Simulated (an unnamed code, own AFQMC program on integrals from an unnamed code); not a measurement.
# Ga₂SiH (doublet): quantum Monte Carlo beside coupled cluster at scale of all distances = 1.286, cc-pVDZ, part 2 of 2

unnamed code, Gaussian basis, and an in-house AFQMC program on its integrals; all values are calculated; cc-pVDZ, frozen cores. Earlier steps stand in the parts before.

## 12. CCSDT(Q) on ROHF

Input file in.yaml:

```yaml
crystal:
  periodic: [false, false, false]
  atoms:
    - {symbol: Ga, position_ang: [-0.000002, -0.670693, 3.237082]}
    - {symbol: Si, position_ang: [-0.000016, -0.310413, -0.000041]}
    - {symbol: Ga, position_ang: [-0.000002, -0.670691, -3.237113]}
    - {symbol: H, position_ang: [0.000021, 1.651798, 0.000072]}
basis:
  gaussian: {orbitals: cc-pVDZ}
magnetization: {spin_polarized: false, initial_magnetization: 1}
correlation: {method: ccsdt_q, electrons: outside_noble_gas}
```

Launch:

```console
$ dft run in.yaml --threads 1 --pin off --events-out ev --progress --plain --max-ram 1382MiB
```

What it wrote, cut to the lines that bear on the results:

```text
Functional definition: HF
  name "HF"
  cite "Fock, Z. Phys. 61, 126 (1930) doi:10.1007/BF01340294"
  parent pbe
[...]
1509 factors; integrals over basis functions are off by at most 1.9e-7 eV
[...]
mean field -112541.35704329 eV, -4135.8185880694 hartree, gradient 1.7e-6 eV, S^2 0.750000; 20 other end points of the search recorded, 0 dependent functions left out
[...]
determinant -112541.35704329 eV, -4135.8185880694 hartree, with singles and doubles -112547.32769427 eV, -4136.0380054456 hartree
determinant -112540.59737767 eV, -4135.7906708728 hartree, with singles and doubles -112546.40726776 eV, -4136.0041803953 hartree
determinant -112540.04049180 eV, -4135.7702056943 hartree, with singles and doubles -112546.36228288 eV, -4136.0025272315 hartree
determinant -112540.03178649 eV, -4135.7698857800 hartree, with singles and doubles -112546.20369175 eV, -4135.9966991149 hartree
[...]
determinant -112541.24543406 eV, -4135.8144865056 hartree, with singles and doubles -112547.33248051 eV, -4136.0381813369 hartree
determinant -112541.24543406 eV, -4135.8144865056 hartree, with singles and doubles -112547.33219142 eV, -4136.0381707131 hartree
determinant -112541.35704329 eV, -4135.8185880694 hartree, with singles and doubles -112547.32637256 eV, -4136.0379568737 hartree
unrestricted determinant -112541.64720638 eV, -4135.8292513661 hartree, S^2 1.4073
33 core orbitals not correlated: weight in the atoms' cores, before any rotation towards them, 1.000 or more for the frozen orbitals, at most 0.000 for the correlated occupied ones
reference -112541.35704329 eV, -4135.8185880694 hartree; 6, 5 occupied and 38, 39 virtual orbitals, 1509 factors
second order -4.61080455 eV of doubles, -0.05240934 eV of singles
cycle   1  -5.46875422 eV  change   -8.0e-1 eV  update   1.4e-1
[...]
cycle  27  -6.37210933 eV  change   -3.4e-7 eV  update   1.2e-6
perturbative correction -0.04044709 eV, -0.0014864031 hartree
Total energy: -112547.76959971 eV, -4136.0542451712 hartree
```

Wall time 4.4 min (1 thread of AMD EPYC 7R13 (Zen 3), shared host); peak memory 0.72 GiB.

From the report: correlation -6.4126 eV; T1 0.049; largest double amplitude 0.12.

## 13. Phaseless AFQMC, CISD trial on ROHF

It reads the integrals that the CCSD(T) run on this determinant wrote.

Launch:

```console
$ afqmc ham --method phaseless --trial cisd --walkers 60 --populations 1 --least-time 40 --time-step 0.005 --steps-per-block 50 --equilibration-blocks 40 --max-blocks 300 --target-error 0.0008 --factor-cut 1e-05 --start spin_pure --seed 7774 --release-times 0.24,0.51,0.99,1.62,2.4 --release-step 0.03 --release-every 4 --taylor-order 6
```

What it wrote:

```text
orbitals 44  electrons 6 5  factors 317 of 877
reference energy -4135.81858679 Eh
CCSD correlation -0.21936890 Eh in 16 cycles, weight of the determinant in the CISD state 0.7706
energy of the start -4136.037956 Eh
 block  time / (1/Eh)  mean weight  energy / Eh
     1     0.250  1.0001  -4136.032840
     2     0.500  0.9991  -4136.032595
     3     0.750  1.0007  -4136.033396
     4     1.000  0.9977  -4136.034820
     5     1.250  0.9998  -4136.035934
     6     1.500  0.9984  -4136.035797
     7     1.750  1.0010  -4136.036919
     8     2.000  0.9994  -4136.040140
     9     2.250  1.0012  -4136.041858
    10     2.500  0.9983  -4136.039486
    15     3.750  0.9989  -4136.046710
    22     5.500  1.0004  -4136.049264
    29     7.250  1.0003  -4136.048111
    36     9.000  1.0002  -4136.048389
    43    10.750  1.0021  -4136.050318
    50    12.500  0.9990  -4136.054808
    57    14.250  1.0008  -4136.051888
    64    16.000  1.0003  -4136.063200
    71    17.750  1.0018  -4136.039990
    78    19.500  1.0007  -4136.041788
    85    21.250  1.0001  -4136.046424
    92    23.000  1.0000  -4136.048205
    99    24.750  1.0009  -4136.045585
   106    26.500  1.0002  -4136.046964
   113    28.250  1.0011  -4136.044375
   120    30.000  1.0001  -4136.049311
   127    31.750  0.9986  -4136.042674
   134    33.500  0.9999  -4136.045893
   141    35.250  1.0017  -4136.054857
   148    37.000  0.9987  -4136.043857
   155    38.750  1.0002  -4136.044517
   162    40.500  1.0022  -4136.054392
   169    42.250  1.0033  -4136.048106
   176    44.000  1.0010  -4136.048694
   183    45.750  1.0006  -4136.071351
   190    47.500  0.9989  -4136.055233
   197    49.250  1.0010  -4136.062651
   204    51.000  0.9988  -4136.048965
   211    52.750  1.0002  -4136.046833
   218    54.500  0.9991  -4136.043576
   225    56.250  1.0005  -4136.047852
   232    58.000  0.9991  -4136.043730
   239    59.750  1.0003  -4136.057855
   246    61.500  0.9982  -4136.056569
   253    63.250  1.0008  -4136.050654
   260    65.000  1.0005  -4136.046804
   267    66.750  1.0021  -4136.061405
   274    68.500  0.9988  -4136.050470
blocks merged  error / Eh  count
     1  0.000406  240
     2  0.000534  120
     4  0.000694  60
     8  0.000751  30
    16  0.000946  15
released: time / (1/Eh)  energy / Eh  error  mean overlap
  0.24  -4136.050006  0.000758  0.9990
  0.51  -4136.050624  0.000813  1.0004
  0.99  -4136.051220  0.000914  0.9853
  1.62  -4136.052355  0.000920  0.9839
  2.40  -4136.053527  0.001632  1.0043
energy -4136.049495 +/- 0.000751 Eh
```

Hardware: 1 thread of AMD EPYC 7R13 (Zen 3), shared host.

Energy -112547.6403 ± 0.0204 eV. Caveats: constraint bias not in the error. The error still grows with block length (0.0189 to 0.0258 eV), so the bar may be too small.

## 14. All levels side by side

On the UHF determinant, counted from CCSDT(Q) (a yardstick, not exact):

```
                                              level   energy (eV)  from CCSDT(Q) (kJ/mol)  statistical error (kJ/mol)
                                                 HF  -112541.6472                  +591.6                                     
                                                MP2  -112545.6857                  +202.0                                     
                                               CCSD  -112547.2918                   +47.0                                     
                                            CCSD(T)  -112547.5832                   +18.9                                     
                                           CCSDT(Q)  -112547.7789                     0.0                                     
Phaseless AFQMC, CISD trial, step 0.005, 60 walkers  -112547.6500                   +12.4                         2.0
```

On the ROHF determinant, counted from CCSDT(Q) (a yardstick, not exact):

```
                                              level   energy (eV)  from CCSDT(Q) (kJ/mol)  statistical error (kJ/mol)
                                                 HF  -112541.3570                  +618.7                                     
                                                MP2  -112546.0202                  +168.8                                     
                                               CCSD  -112547.3263                   +42.8                                     
                                            CCSD(T)  -112547.6429                   +12.2                                     
                                           CCSDT(Q)  -112547.7696                     0.0                                     
Phaseless AFQMC, CISD trial, step 0.005, 60 walkers  -112547.6403                   +12.5                         2.0
```

The functionals' totals stand on their own zeros and serve differences with other points: PBE -112625.027 eV; r2SCAN -112642.795 eV; PBE0 -112627.381 eV; B3LYP -112648.118 eV; wB97M-V -112637.939 eV; B2PLYP -112618.403 eV.

## 15. Results

What follows sums up all 2 parts.

```
                                         quantity               value
                     CCSD(T) on UHF from CCSDT(Q)        +18.9 kJ/mol
 Phaseless AFQMC, CISD trial on UHF from CCSDT(Q)  +12.4 ± 2.0 kJ/mol
                    CCSD(T) on ROHF from CCSDT(Q)        +12.2 kJ/mol
Phaseless AFQMC, CISD trial on ROHF from CCSDT(Q)  +12.5 ± 2.0 kJ/mol
```

In words: On UHF the phaseless walk with the CISD trial lies +12.4 kJ/mol from CCSDT(Q), 6 times its error bar. On ROHF the phaseless walk with the CISD trial lies +12.5 kJ/mol from CCSDT(Q), 6 times its error bar. Error bars are statistical and leave out the constraint, the time step and what remains of the start.
